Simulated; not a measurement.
# MgBr2: optical response by level

How does MgBr2 absorb light if electrons and holes don't interact? Plan: HSE06 for the gap; optics with PBE on 6×6×4; optics with r2SCAN on 6×6×4; optics with PBE and scissors to the HSE06 gap on 6×6×4; optics with PBE with spin-orbit coupling on 6×6×4.

The COD entry's cell or inner coordinates are ideal or old and differ from later refinements, so a difference from it is no clean test against experiment.

Computed with the unnamed code (plane waves, PAW; no local fields, no excitons, unless a step's input says otherwise).

## (1) The system as given

It takes space group P-3m1 (No. 164, trigonal). Conventional cell: a = 3.827 Å, b = 3.827 Å, c = 6.270 Å, α = 90.00°, β = 90.00°, γ = 120.00°. Mg (site symmetry -3m) has 6 Br at 2.67 Å in its first shell of neighbours. Br (site symmetry 3m) has 3 Mg at 2.67 Å in its first shell of neighbours.

As a file:

```cif
data_structure
_symmetry_space_group_name_H-M 'P 1'
_symmetry_Int_Tables_number 1
_cell_length_a 3.8272
_cell_length_b 3.8272
_cell_length_c 6.2705
_cell_angle_alpha 90.000
_cell_angle_beta 90.000
_cell_angle_gamma 120.000
_cell_volume 79.54
loop_
_atom_site_label
_atom_site_type_symbol
_atom_site_fract_x
_atom_site_fract_y
_atom_site_fract_z
_atom_site_occupancy
Mg1 Mg 0.00000 0.00000 0.00000 1
Br1 Br 0.33333 0.66667 0.23920 1
Br2 Br 0.66667 0.33333 0.76080 1
```

Cell and atoms come from an earlier r2SCAN+rVV10 relaxation.

## (2) The gap to aim at

input.yaml reads:

```yaml
crystal:
  lattice:
    - [3.8272281986, 0.0, 0.0]
    - [-1.9136140993, 3.314476846, 0.0]
    - [0.0, 0.0, 6.270468818]
  atoms:
    - { symbol: Mg, position: [0.0, 0.0, 0.0] }
    - { symbol: Br, position: [0.3333333333, 0.6666666667, 0.2391986156] }
    - { symbol: Br, position: [0.6666666667, 0.3333333333, 0.7608013844] }
kpoints:
  mp_grid: { grid: [6, 6, 2] }
  band_path:
    path:
      - [0.0, 0.0, 0.0]
      - [0.5, 0.0, 0.0]
      - [0.3333333333, 0.3333333333, 0.0]
      - [0.0, 0.0, 0.5]
      - [0.5, 0.0, 0.5]
      - [0.3333333333, 0.3333333333, 0.5]
    npoints: 1
hamiltonian:
  xc: hse06
scf:
  occupations: { method: fixed }
  n_extra_bands: 4
output:
  forces: true
  stress: true
  eigenvalues: true
  write_density: true
  write_potential: true
  elf: true
  volumetric_format: npy
```

Run with:

```bash
$ dft run input.yaml --threads 4 --pin off --max-ram 3686MiB --backend cpu --events-out ev --progress --plain --runs-dir out
```

Log:

```text
Warning: output.stress: scf.convergence.dr2_threshold = 1e-7 eV (the SCF's general default) is looser than the 3e-10 eV advised for a printed stress (1e-10 eV for each atom of the cell: 3). What an SCF threshold leaves in a stress goes as its square root, and in the free energy as the threshold itself, and one threshold admits the most on a small cell: of the crystals measured, under no hybrid functional and no lock of the moments, on runs that ended without the residual-converged pass, on stresses that held no estimate of that error, the worst erred by over 100 MPa in a component at 1e-7 eV an atom and by under 5 at 1e-10. Set scf.convergence.dr2_threshold to 3e-10 eV or tighter. The threshold is an SCF's pass mark: one that does not reach it within its budget of iterations ends unconverged, or closes short of it on a stop that the run arms, and scf.convergence.dr2_threshold's page says what that costs each kind of run
Warning: output.stress: scf.exx.energy_threshold = 1e-6 eV is looser than the 3e-8 eV advised for a stress under a hybrid functional (1e-8 eV for each atom of the cell: 3). Every SCF of the exchange loop can meet its threshold on dr2 while the loop round them stops early: no threshold on dr2 bounds what that leaves in the stress. Set scf.exx.energy_threshold to 3e-8 eV or tighter. The threshold is the loop's pass mark: a loop that does not reach it within its budget of cycles ends unconverged, and scf.exx.energy_threshold's page has the law
Warning: RAYON_NUM_THREADS=4 ignored (pool sized by the plan → 4); use --threads N
scf.n_extra_bands = 4 over 12 filled bands (N_el = 24.0): the run solves 16 bands
Engine: dft, x86_64-unknown-linux-gnu
Pseudopotentials: kind: paw
Pseudopotential: Mg, paw, valence charge 10, recommended cutoff 420 eV (normal), Mg.paw
Pseudopotential: Br, paw, valence charge 7, recommended cutoff 420 eV (normal), Br.paw
Functional definition: HSE06
  parameter a = 0.25
  parameter omega = 0.11/bohr
  exchange = pbe_x - a*pbe_x_sr(omega) + a*exact_x_sr(omega)
  correlation = pbe_c
davidson cushion auto → on  (no smearing: the cushion is to keep the highest requested band from converging to the state above it; pin scf.eigensolver.cushion to override)
Crystal: 3 atoms, lattice volume = 79.543 Å³
Basis set: ecut = 420 eV, 1545 PW (Γ), exchange–correlation on 54×54×90 points (8 copies of the dense FFT grid, shifted against one another)
Bands: 16, of which v1, the nominal top of the filled ones, is band 12 counted from 1 (11 counted from 0)
Symmetry: 12 space group operations
Space group: P-3m1 (ITA 164), of the structure as read, at distance tolerance 4.3e-5 Å
k-points: 14 of 72
Non-local potential: Mg, projectors of the file, l = 0: 3, l = 1: 2, l = 2: 1
Non-local potential: Br, projectors of the file, l = 0: 2, l = 1: 2, l = 2: 2
PAW form: soft (Blöchl's): semilocal exchange-correlation on the pseudo side does not see the compensation charge
PAW frozen core: Mg, regenerated for the run's functional, and the local potential with it (the file was generated under x = pbe(κ = 0.804, μ = 0.2195149727645171), c = pbe(β = 0.06672455060314922))
PAW frozen core: Br, regenerated for the run's functional, and the local potential with it (the file was generated under x = pbe(κ = 0.804, μ = 0.2195149727645171), c = pbe(β = 0.06672455060314922))
PAW one-centre angular grid: Mg, 110 points (default); XC on 96 Gauss nodes
PAW one-centre angular grid: Br, 110 points (default); XC on 64 Gauss nodes
Initial density: superposition of atomic densities (neutral atoms: chi_scale 0, normalization atom), corrected by the library's trained network
Initial wavefunctions: pseudopotential atomic-orbital guess
Functional: x = pbe(κ = 0.804, μ = 0.2195149727645171), c = pbe(β = 0.06672455060314922), warm-up for x = pbe(κ = 0.804, μ = 0.2195149727645171) + 0.25 (exact − pbe) at short range (hse, ω = 0.20786987370883472 Å⁻¹), c = pbe(β = 0.06672455060314922); HSE06 as pw.x's `hse` composes it (authors' and Libxc's form: `xc: wpbeh`)
SCF iter   1: F=—  HF=-7494.632743 eV  |F-HF|=—  |Δ(HF+E_count)|=         —  Δρ=1.59e-3  dr2=2.63e-3  ethr=1.77e-3  ⟨swp⟩=9.3  Hψ=1122  notcnv=0
preconditioner: auto → none  [insulator: Δε(μ)=4.339 eV  Ē_g=11.901 eV  n_scr=22 (ndim 8)  ℏωp=16.7 eV  f_vac=0.040]
iter 2 solved again at ethr=2.82e-7 eV; its pass at ethr=1.10e-5 eV (dr2=6.78e-5 eV) is discarded
SCF iter   2: F=-7494.632177 eV  HF=-7494.632175 eV  |F-HF|=1.78e-6  |Δ(HF+E_count)|=   5.68e-4  Δρ=3.37e-4  dr2=6.94e-5  ethr=2.82e-7  ⟨swp⟩=3.5  Hψ=1311  notcnv=0  defer=3
SCF 1 stopped early in 2 iterations: F = -7494.632177 eV  dr2 = 6.94e-5
Initial density: handed on by an earlier stage of this run
Initial wavefunctions: those handed on with the density
Functional: x = pbe(κ = 0.804, μ = 0.2195149727645171) + 0.25 (exact − pbe) at short range (hse, ω = 0.20786987370883472 Å⁻¹), c = pbe(β = 0.06672455060314922); HSE06 as pw.x's `hse` composes it (authors' and Libxc's form: `xc: wpbeh`)
Exchange kernel: α = 0.2500, screened, ω = 0.2079 Å⁻¹, Wigner–Seitz truncation, v(0) = 1027.6868 eV·Å³, q-mesh 6×6×2, nearest image of the exchange supercell L = 12.54 Å, pair-density grid 18×18×27, without the augmentation charges, whose exchange is taken in its separable form by FFT convolution over the k-point mesh (sized by the pseudopotential files, 24×24×45 at the most), smooth part of the exact exchange by density-matrix convolution
Frozen-core exchange: fock
SCF iter   1: F=—  HF=-7498.942264 eV  |F-HF|=—  |Δ(HF+E_count)|=         —  Δρ=3.90e-3  dr2=9.31e-3  ethr=2.89e-6  ⟨swp⟩=7.4  Hψ=1157  notcnv=0
preconditioner: auto → none  [insulator: Δε(μ)=5.568 eV  Ē_g=13.546 eV  n_scr=22 (ndim 8)  ℏωp=16.7 eV  f_vac=0.040]
SCF iter   2: F=—  HF=-7498.938802 eV  |F-HF|=—  |Δ(HF+E_count)|=   3.46e-3  Δρ=1.70e-3  dr2=1.75e-3  ethr=2.89e-6  ⟨swp⟩=4.0  Hψ=749  notcnv=0
SCF iter   3: F=—  HF=-7498.942078 eV  |F-HF|=—  |Δ(HF+E_count)|=   3.28e-3  Δρ=8.05e-4  dr2=5.98e-4  ethr=2.89e-6  ⟨swp⟩=4.0  Hψ=696  notcnv=0
SCF iter   4: F=—  HF=-7498.941885 eV  |F-HF|=—  |Δ(HF+E_count)|=   1.93e-4  Δρ=1.09e-4  dr2=1.49e-5  ethr=2.41e-6  ⟨swp⟩=3.0  Hψ=559  notcnv=0
SCF iter   5: F=—  HF=-7498.941927 eV  |F-HF|=—  |Δ(HF+E_count)|=   4.17e-5  Δρ=5.29e-5  dr2=5.39e-6  ethr=3.66e-8  ⟨swp⟩=3.8  Hψ=685  notcnv=0
SCF iter   6: F=-7498.941925 eV  HF=-7498.941925 eV  |F-HF|=4.97e-7  |Δ(HF+E_count)|=   1.10e-6  Δρ=1.83e-5  dr2=7.76e-7  ethr=2.10e-8  ⟨swp⟩=3.7  Hψ=629  notcnv=0
SCF 2 stopped early in 6 iterations: F = -7498.941925 eV  dr2 = 7.76e-7
  Residual-converged pass: ⟨swp⟩=4.0  Hψ=706  notcnv=0  max |occ|·‖R‖ = 6.5e-6 eV (tolerance 6.7e-6 eV)  dr2=7.78e-7  dr2_onsite=1.11e-8  max |Δocc| = 0.0e0
hybrid outer 1: dexx = +4.401e-3 eV, tail = 3.74e-5 eV
Exchange kernel: α = 0.2500, screened, ω = 0.2079 Å⁻¹, Wigner–Seitz truncation, v(0) = 1027.6868 eV·Å³, q-mesh 6×6×2, nearest image of the exchange supercell L = 12.54 Å, pair-density grid 18×18×27, without the augmentation charges, whose exchange is taken in its separable form by FFT convolution over the k-point mesh (sized by the pseudopotential files, 24×24×45 at the most), smooth part of the exact exchange by density-matrix convolution
Frozen-core exchange: fock
SCF iter   1: F=—  HF=-7498.942371 eV  |F-HF|=—  |Δ(HF+E_count)|=         —  Δρ=3.42e-5  dr2=6.88e-7  ethr=7.79e-7  ⟨swp⟩=2.0  Hψ=504  notcnv=0
preconditioner: auto → none  [insulator: Δε(μ)=5.588 eV  Ē_g=13.546 eV  n_scr=22 (ndim 8)  ℏωp=16.7 eV  f_vac=0.043]
SCF iter   2: F=—  HF=-7498.942371 eV  |F-HF|=—  |Δ(HF+E_count)|=   6.56e-7  Δρ=1.98e-5  dr2=1.65e-7  ethr=2.04e-9  ⟨swp⟩=4.1  Hψ=844  notcnv=0
SCF iter   3: F=—  HF=-7498.942371 eV  |F-HF|=—  |Δ(HF+E_count)|=   1.10e-7  Δρ=7.73e-6  dr2=5.97e-8  ethr=6.33e-10  ⟨swp⟩=3.8  Hψ=684  notcnv=0  defer=1
SCF iter   4: F=—  HF=-7498.942371 eV  |F-HF|=—  |Δ(HF+E_count)|=   2.44e-8  Δρ=2.24e-6  dr2=3.18e-9  ethr=2.41e-10  ⟨swp⟩=3.0  Hψ=628  notcnv=0
SCF iter   5: F=—  HF=-7498.942371 eV  |F-HF|=—  |Δ(HF+E_count)|=   4.66e-9  Δρ=1.10e-6  dr2=1.63e-9  ethr=9.84e-12  ⟨swp⟩=3.9  Hψ=664  notcnv=0  defer=8
SCF iter   6: F=-7498.942371 eV  HF=-7498.942371 eV  |F-HF|=3.64e-12  |Δ(HF+E_count)|=  6.10e-10  Δρ=6.96e-8  dr2=6.81e-12  ethr=6.38e-12  ⟨swp⟩=3.0  Hψ=617  notcnv=0
SCF 3 converged in 6 iterations: F = -7498.942371 eV  dr2 = 6.81e-12
  Residual-converged pass: ⟨swp⟩=3.6  Hψ=625  notcnv=0  max |occ|·‖R‖ = 5.4e-7 eV (tolerance 5.4e-7 eV)  dr2=6.61e-12  dr2_onsite=4.03e-13  max |Δocc| = 0.0e0
hybrid outer 2: dexx = +3.212e-7 eV, tail = 2.52e-8 eV, Δε = 1.73e-3 eV (about 5.65e-5 eV left of the loop's levels), ΔF = 2.21e-3 eV/Å (tail 8.71e-4)
the search or the solves at the SCF's close seem to have found levels that the self-consistency loop had missed (the run counts 1). By its estimate they hold under 1e-12 electrons; where the run keeps them, the occupations were computed again with them
NSCF: frozen V_eff on 6 k-points
hybrid SCF converged: 2 outer / 12 inner (+2 warm-up), last move |dexx| = 3.21e-7 eV, tail = 2.52e-8 eV
Stability not checked: this state was not tested for a lower state beside it, because the functional holds exact exchange (a hybrid, or Hartree-Fock), whose exchange loop this test does not read (fock_operator; see scf.lower_state_search)
Free energy (F): -7498.942372 eV
Frozen-core exchange: fock
Harris-Foulkes:  -7498.942372 eV  (|F-HF|=3.64e-12)
Internal energy: -7498.942372 eV  (E = F + TS)
E sigma→0 (E₀):  -7498.942372 eV
Fermi energy:    1.938565 eV
--- Per-component energies (eV) ---
  E_band       = -454.365358
  E_kinetic    = 343.859508
  E_local      = -2386.237681  (includes V_loc(G=0)·N_el)
  E_nonlocal   = 234.832028
  E_hartree    = 852.080479
  E_xc         = -441.128748
  E_vxc        = -197.647860  (∫ρ·V_xc dr)
  E_exx        = -78.044951  (= α·E_x^exact, valence–valence)
  E_paw        = -4829.584560  (= ΣΔE_a)
  E_vpaw       = 2.757250  (= ΣTr[D̂ρ^β])
  E_aug_tail   = -0.000005  (compensation charges beyond the density's cutoff)
  E_ewald      = -1193.957124
  E_core_change = -0.761317  (= ΣΔE_core)
  E_smearing   = -0.000000  (= −TS)
  E_closure    = -0.000000  (closes the sum)
  Σ components = -7498.942372   (vs F -7498.942372, Δ=0.00e0)
--- Forces (eV/Å), atoms counted from 1 ---
  atom   1  Mg    -0.00000000     0.00000000     0.00000000
  atom   2  Br     0.00000000    -0.00000000    -0.08810914
  atom   3  Br     0.00000000     0.00000000     0.08810914
  max |Σ_I F_I| component: 1.39e-17 eV/Å
--- Stress (GPa, compression-positive) ---
        0.700146       0.000000      -0.000000
        0.000000       0.700146      -0.000000
       -0.000000      -0.000000       0.826574
  P = ⅓ Tr σ = 0.7423 GPa (7.423 kbar)
--- Band table (eV; the first three rows and the last of 14) ---
  k-point 0: bands = ["-77.2376", "-42.1370", "-42.1350", "-42.1350", "-13.1229", "-12.3640", "-1.7674", "1.3219", "1.3219", "1.7713", "1.7713", "1.9386", "7.5261", "9.0512", "12.1411", "12.1411"]
  k-point 1: bands = ["-77.2376", "-42.1370", "-42.1350", "-42.1350", "-12.9741", "-12.5495", "-0.9074", "0.5516", "1.4102", "1.4102", "1.6775", "1.6775", "8.7725", "9.0711", "11.9539", "11.9539"]
  k-point 2: bands = ["-77.2376", "-42.1369", "-42.1360", "-42.1353", "-12.9763", "-12.2996", "-1.5535", "0.3961", "0.9383", "1.0493", "1.6985", "1.8402", "8.5902", "9.9420", "11.1094", "12.3488"]
  k-point 13: bands = ["-77.2374", "-42.1377", "-42.1377", "-42.1364", "-12.2289", "-12.2289", "-1.2710", "-1.0264", "-1.0264", "-0.3053", "1.3465", "1.3465", "9.9304", "10.6346", "10.6346", "12.5675"]
```

Wall time 8.7 s (4 threads of AMD EPYC 9R45 (Zen 5), shared host); peak memory 1 GiB.

HSE06 puts the least direct gap over the mesh and the named points at 5.588 eV, and the least gap at 5.588 eV.

## (3) Optics, PBE

input.yaml reads:

```yaml
crystal:
  lattice:
    - [3.8272281986, 0.0, 0.0]
    - [-1.9136140993, 3.314476846, 0.0]
    - [0.0, 0.0, 6.270468818]
  atoms:
    - { symbol: Mg, position: [0.0, 0.0, 0.0] }
    - { symbol: Br, position: [0.3333333333, 0.6666666667, 0.2391986156] }
    - { symbol: Br, position: [0.6666666667, 0.3333333333, 0.7608013844] }
kpoints:
  mp_grid: { grid: [6, 6, 4] }
hamiltonian:
  xc: pbe
scf:
  occupations: { method: fixed }
output:
  optics:
    e_range: [0, 19]
    de: 0.05
    sigma: 0.1
    bands: { spectra_wanted_up_to: 19 }
```

Run with:

```bash
$ dft run input.yaml --threads 4 --pin off --max-ram 3686MiB --backend cpu --events-out ev --progress --plain --runs-dir out
```

Log:

```text
Warning: RAYON_NUM_THREADS=4 ignored (pool sized by the plan → 4); use --threads N
[... 4 set-up lines as earlier in the session ...]
Functional definition: PBE
  parameter kappa = 0.804
  parameter beta = 0.06672455060314922
  exchange = pbe_x(kappa = kappa, mu = beta*pi^2/3)
  correlation = pbe_c(beta = beta)
Crystal: 3 atoms, lattice volume = 79.543 Å³
Basis set: ecut = 420 eV, 1545 PW (Γ)
Bands: 16, of which v1, the nominal top of the filled ones, is band 12 counted from 1 (11 counted from 0)
[... 2 set-up lines as earlier in the session ...]
k-points: 24 of 144
[... 3 set-up lines as earlier in the session ...]
PAW one-centre angular grid: Mg, 110 points (default); XC on 64 Gauss nodes
[... 3 set-up lines as earlier in the session ...]
Functional: x = pbe(κ = 0.804, μ = 0.2195149727645171), c = pbe(β = 0.06672455060314922)
SCF iter   1: F=—  HF=-7494.644886 eV  |F-HF|=—  |Δ(HF+E_count)|=         —  Δρ=4.99e-4  dr2=1.80e-4  ethr=1.77e-3  ⟨swp⟩=5.7  Hψ=1951  notcnv=0  defer=46
preconditioner: auto → Resta (q_TF=auto, 2.234 Å⁻¹)  ε∞=3.0  [insulator: Δε(μ)=4.359 eV  Ē_g=11.924 eV  n_scr=22 (ndim 8)  ℏωp=16.7 eV  f_vac=0.040  ε∞_Penn≈3.0]
SCF iter   2: F=—  HF=-7494.644603 eV  |F-HF|=—  |Δ(HF+E_count)|=   2.83e-4  Δρ=3.22e-4  dr2=7.14e-5  ethr=7.49e-7  ⟨swp⟩=3.1  Hψ=1069  notcnv=0  defer=45
SCF iter   3: F=—  HF=-7494.644643 eV  |F-HF|=—  |Δ(HF+E_count)|=   3.99e-5  Δρ=1.07e-4  dr2=8.18e-6  ethr=2.98e-7  ⟨swp⟩=2.0  Hψ=618  notcnv=0  defer=45
SCF iter   4: F=—  HF=-7494.644645 eV  |F-HF|=—  |Δ(HF+E_count)|=   1.53e-6  Δρ=4.72e-5  dr2=1.31e-6  ethr=3.41e-8  ⟨swp⟩=2.8  Hψ=599  notcnv=0  defer=43
SCF iter   5: F=—  HF=-7494.644645 eV  |F-HF|=—  |Δ(HF+E_count)|=   4.39e-7  Δρ=5.70e-6  dr2=2.32e-8  ethr=5.47e-9  ⟨swp⟩=2.0  Hψ=560  notcnv=0  defer=21
SCF iter   6: F=—  HF=-7494.644645 eV  |F-HF|=—  |Δ(HF+E_count)|=   1.31e-8  Δρ=1.22e-6  dr2=1.62e-9  ethr=9.65e-11  ⟨swp⟩=2.0  Hψ=672  notcnv=0  defer=21
SCF iter   7: F=—  HF=-7494.644645 eV  |F-HF|=—  |Δ(HF+E_count)|=  9.04e-10  Δρ=4.04e-7  dr2=1.31e-10  ethr=6.75e-12  ⟨swp⟩=2.0  Hψ=647  notcnv=0  defer=21
SCF iter   8: F=-7494.644645 eV  HF=-7494.644645 eV  |F-HF|=6.37e-12  |Δ(HF+E_count)|=  1.76e-10  Δρ=1.18e-7  dr2=8.75e-12  ethr=1.00e-12  ⟨swp⟩=5.0  Hψ=1781  notcnv=0
SCF 1 converged in 8 iterations: F = -7494.644645 eV  dr2 = 8.75e-12
NSCF: frozen V_eff on 24 k-points
Optics k sum: 0 of 24 k-points
[...]
output.optics: what the bands over the 47 summed would add to eps1, eps2 and the energy-loss function is held between a lower and an upper bound (6 Lanczos steps). eps1, eps2 and their loss function (loss_summed_bands) are given on every row as the summed bands alone make them. Along an axis, on a row where the two bounds hold the loss function to about 1 % of the greater of itself and 0.5 % of |1/eps|, its cell (loss_completed) is given, with the completed eps1 and eps2 that it is formed of (a cell that is left empty reads nan in the table and null in the record). The two bounds hold it so along every axis on all 381 rows up to 19.000 eV. The run works to bound the rows up to 19.000 eV and no higher ones: a peak of the loss function over that energy may be left empty with no warning. To have the run work for it, set output.optics.bands.spectra_wanted_up_to to a higher energy. perfect_screening_sum, loss_f_sum_n_eff and, beside carriers, perfect_screening_limit are those of loss_summed_bands: over the bounded function the two sums would run over rows that are not all bounded, and lack what the bands left out lay past the top of the energy grid. Bounded is said of the bands left out alone, which are those that the basis at basis.ecutwfc holds: it says nothing of that cutoff, of the k-point mesh, of what the sum inside its cells errs by (eps2_relative_error), of the factors of all_electron_strengths, nor of how far the SCF is converged. The bands left out are taken at the k-points, and what their mean over the points' cells stands off that by is in neither bound: the run's estimate of it, which the test of a row counts in, is 0.05 % of |eps| at the most among the values given; where the mean stood off by over 0.5 % the points' spread read 0.1 to 3 times that
SCF converged after 8 iterations
Free energy (F): -7494.644645 eV
Harris-Foulkes:  -7494.644645 eV  (|F-HF|=6.37e-12)
Internal energy: -7494.644645 eV  (E = F + TS)
E sigma→0 (E₀):  -7494.644645 eV
Fermi energy:    2.766931 eV
--- Per-component energies (eV) ---
  E_band       = -401.417929
  E_kinetic    = 344.506672
  E_local      = -2388.286182  (includes V_loc(G=0)·N_el)
  E_nonlocal   = 236.194877
  E_hartree    = 852.147526
  E_xc         = -559.069111
  E_vxc        = -245.948789  (∫ρ·V_xc dr)
  E_paw        = -4786.181297  (= ΣΔE_a)
  E_vpaw       = -52.179576  (= ΣTr[D̂ρ^β])
  E_aug_tail   = -0.000006  (compensation charges beyond the density's cutoff)
  E_ewald      = -1193.957124
  E_smearing   = -0.000000  (= −TS)
  E_closure    = 0.000000  (closes the sum)
  Σ components = -7494.644645   (vs F -7494.644645, Δ=0.00e0)
--- Band table (eV; the first three rows and the last of 24) ---
  k-point 0: bands = ["-71.5939", "-38.3491", "-38.3463", "-38.3463", "-11.1262", "-10.4475", "-0.6819", "2.1840", "2.1840", "2.5982", "2.5982", "2.7669", "7.1313", "8.6892", "11.6262", "11.6262"]
  k-point 1: bands = ["-71.5939", "-38.3491", "-38.3463", "-38.3463", "-11.0694", "-10.5204", "-0.3816", "2.1633", "2.2199", "2.2199", "2.5601", "2.5601", "7.7046", "8.7257", "11.5292", "11.5292"]
  k-point 2: bands = ["-71.5939", "-38.3491", "-38.3463", "-38.3463", "-10.9925", "-10.6132", "0.0864", "1.4512", "2.2666", "2.2666", "2.5113", "2.5113", "8.3242", "8.6957", "11.4511", "11.4511"]
  k-point 23: bands = ["-71.5938", "-38.3485", "-38.3484", "-38.3484", "-10.3281", "-10.3281", "-0.2462", "0.0072", "0.0072", "0.6666", "2.2160", "2.2160", "9.4244", "10.2212", "10.2212", "12.1925"]
```

It took 8.2 s on 4 threads of AMD EPYC 9R45 (Zen 5), shared host; peak memory 0.79 GiB.

optics.tsv begins:

```
# eps_inf(xx yy zz) = 3.882159 3.882159 3.748050
# eps_inf_bands = all
# eps_inf_summed_bands(xx yy zz) = 3.868574 3.868574 3.734017
# eps_inf_completed(xx yy zz) = 3.882159 3.882159 3.748050
# eps2_relative_error = 0.0007
# eps_inf_relative_error = 0.0038
# f_sum_n_eff(xx yy zz) = 16.681998 16.681998 16.636768 of n_electrons = 24.000000
# n_bands = 47
# n_bands_set_by = photon_energy
# valid_up_to_ev = 29.451733
# least_direct_gap_ev = 4.364373e0 at k(fractional) = 0.000000 0.000000 0.000000, k_point = 0, channel = 0, bands = 11 12 (counted from 0)
```

The dielectric function from optics.tsv (yy equals xx), one row in 7 (narrow peaks fall between the rows):

```csv
E (eV),ε₂ xx,ε₂ zz,ε₁ xx,ε₁ zz
4.20,0.00,0.00,5.13,4.91
4.55,0.15,0.33,5.74,5.31
4.90,0.63,0.55,5.97,5.47
5.25,0.88,0.70,6.27,5.75
5.60,1.16,0.86,6.79,6.28
5.95,1.90,2.02,7.46,7.60
6.30,2.31,3.13,8.30,6.27
6.65,6.17,2.97,9.87,6.41
7.00,9.00,4.16,6.80,7.62
7.35,8.23,6.45,2.09,6.59
7.70,6.78,6.89,1.77,4.46
8.05,5.71,7.14,2.16,4.18
8.40,5.61,7.98,1.28,2.60
8.75,4.86,5.82,2.17,1.32
9.10,7.27,7.47,2.42,2.21
9.45,6.91,7.05,0.35,0.83
9.80,6.82,8.46,-1.51,-1.83
10.15,5.40,6.07,-2.49,-4.29
10.50,3.76,3.57,-2.59,-3.69
10.85,2.98,2.30,-2.09,-2.43
11.20,2.65,2.17,-1.75,-1.74
11.55,2.09,1.93,-1.69,-1.50
11.90,1.88,1.65,-1.17,-1.06
12.25,1.98,1.83,-1.12,-0.97
12.60,1.77,1.59,-1.27,-1.06
12.95,1.42,1.53,-1.17,-0.81
13.30,1.22,1.43,-1.00,-0.99
13.65,1.10,1.01,-0.89,-0.81
14.00,0.94,1.03,-0.82,-0.77
14.35,0.76,0.72,-0.69,-0.60
14.70,0.62,0.65,-0.47,-0.30
15.05,0.66,0.74,-0.29,-0.09
15.40,0.67,0.89,-0.22,-0.10
15.75,0.66,0.88,-0.20,-0.13
16.10,0.60,0.84,-0.15,-0.19
16.45,0.54,0.73,-0.08,-0.17
16.80,0.54,0.69,0.02,-0.15
17.15,0.56,0.61,0.07,-0.12
17.50,0.61,0.55,0.10,-0.08
17.85,0.64,0.51,0.03,-0.06
18.20,0.52,0.44,0.02,0.03
18.55,0.47,0.43,0.06,0.09
18.90,0.42,0.41,0.10,0.13
```

Tallest peaks of ε₂ (mean of the periodic axes): 8.6 at 7.20 eV, 7.7 at 9.20 eV, 7.9 at 9.70 eV.

(Part 1 of 3 ends here.)
